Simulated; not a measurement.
# LiGeN3: a trial structure relaxed

The task: take a trial cell of LiGeN3 to zero force and stress, then test the end with a random kick.

Method: DFT PBE, scalar-relativistic, plane waves, PAW.

## (1) The system as given

Symmetry: I4mm, No. 107, tetragonal system. Conventional cell: a = 3.700 Å, b = 3.700 Å, c = 8.608 Å, α = 90.00°, β = 90.00°, γ = 90.00°. Around Li (site symmetry 4mm) lie 12 N at 2.70 to 2.88 Å and 5 Ge at 2.95 Å. Ge (site symmetry 4mm) is surrounded by 5 N at 2.02 to 2.04 Å. N (site symmetry 4mm) has 1 Ge at 2.02 Å and 4 Li at 2.70 Å in its first shell of neighbours. N (site symmetry 2mm) has 2 Ge at 2.04 Å and 4 Li at 2.79 to 2.88 Å in its first shell of neighbours.

Structure file:

```
Li Ge N
1.0
    -1.84976    1.84976    4.30387
     1.84976   -1.84976    4.30387
     1.84976    1.84976   -4.30387
Li Ge N
1 1 3
Cartesian
  0.0000 0.0000 0.0377
  0.0000 0.0000 5.6956
  0.0000 0.0000 3.6743
  1.8498 0.0000 2.2470
  0.0000 1.8498 2.2470
```

Recipe of the guess: species swapped into a database cell of NdCoSi3 (I4mm, No. 107), with Li on the Nd sites, Ge on the Co sites and N on the Si sites. The dimensions are guesses.

## (2) A first look at the guess

The input, input.yaml:

```yaml
crystal:
  lattice:
    - [-1.84975516, 1.84975516, 4.30386678]
    - [1.84975516, -1.84975516, 4.30386678]
    - [1.84975516, 1.84975516, -4.30386678]
  atoms:
    - { symbol: Li, position: [0.00438066, 0.00438066, 0.0] }
    - { symbol: Ge, position: [0.66168272, 0.66168272, 0.0] }
    - { symbol: "N", position: [0.42685589, 0.42685589, 0.0] }
    - { symbol: "N", position: [0.26104037, 0.76104037, 0.5] }
    - { symbol: "N", position: [0.76104037, 0.26104037, 0.5] }
basis:
  ecutwfc: 420
kpoints:
  mp_grid: { grid: [6, 6, 6] }
hamiltonian:
  xc: pbe
scf:
  occupations: { method: gaussian, width: 0.1 }
  lower_state_search: "off"
output:
  forces: true
  stress: true
  eigenvalues: true
```

Run with:

```sh
$ dft run input.yaml --threads 1 --pin off --max-ram 2560MiB --backend cpu --events-out ev --progress --plain --runs-dir out
```

Log, shortened:

```text
Warning: RAYON_NUM_THREADS=1 ignored (pool sized by the plan → 1); use --threads N
[...]
Pseudopotentials: kind: paw
Pseudopotential: Li, paw, valence charge 3, recommended cutoff 420 eV (normal), Li.paw
Pseudopotential: Ge, paw, valence charge 14, recommended cutoff 420 eV (normal), Ge.paw
Pseudopotential: N, paw, valence charge 5, recommended cutoff 420 eV (normal), N.paw
Functional definition: PBE
[...]
Crystal: 5 atoms, lattice volume = 58.904 Å³
Basis set: ecut = 420 eV, 1155 PW (Γ), exchange–correlation on 72×72×72 points (8 copies of the dense FFT grid, shifted against one another)
Bands: 21, of which v1, the nominal top of the filled ones, is band 16 counted from 1 (15 counted from 0)
Symmetry: 8 space group operations
[...]
SCF converged after 8 iterations
Free energy (F): -5644.321118 eV
[...]
E sigma→0 (E₀):  -5644.318470 eV
Entropy (-TS):   -0.005295 eV (-1.059 meV/atom)
Fermi energy:    6.397209 eV
[...]
--- Forces (eV/Å), atoms counted from 1 ---
  atom   1  Li    -0.00000000     0.00000000    -0.46870611
  atom   2  Ge     0.00000000     0.00000000     1.02105089
  atom   3  N     -0.00000000     0.00000000     0.01554004
  atom   4  N      0.00000000    -0.00000000    -0.28393667
  atom   5  N     -0.00000000    -0.00000000    -0.28393667
[...]
--- Stress (GPa, compression-positive) ---
       -5.875307       0.000000      -0.000000
        0.000000      -5.875307       0.000000
       -0.000000       0.000000     -16.249862
  P = ⅓ Tr σ = -9.3335 GPa (-93.335 kbar)
--- Band table (eV; the first three rows and the last of 30) ---
[... band rows left out ...]
[...]
```

Run time: 4.3 s. Hardware: 1 thread of Arm Neoverse V1, shared host; peak memory 0.35 GiB.

The probe gives pressure -9.3 GPa, largest force 1.02 eV/Å, gap on this mesh none (metal). A guess like this is first relaxed loosely on the coarse mesh.

[end of part 1 of 4]
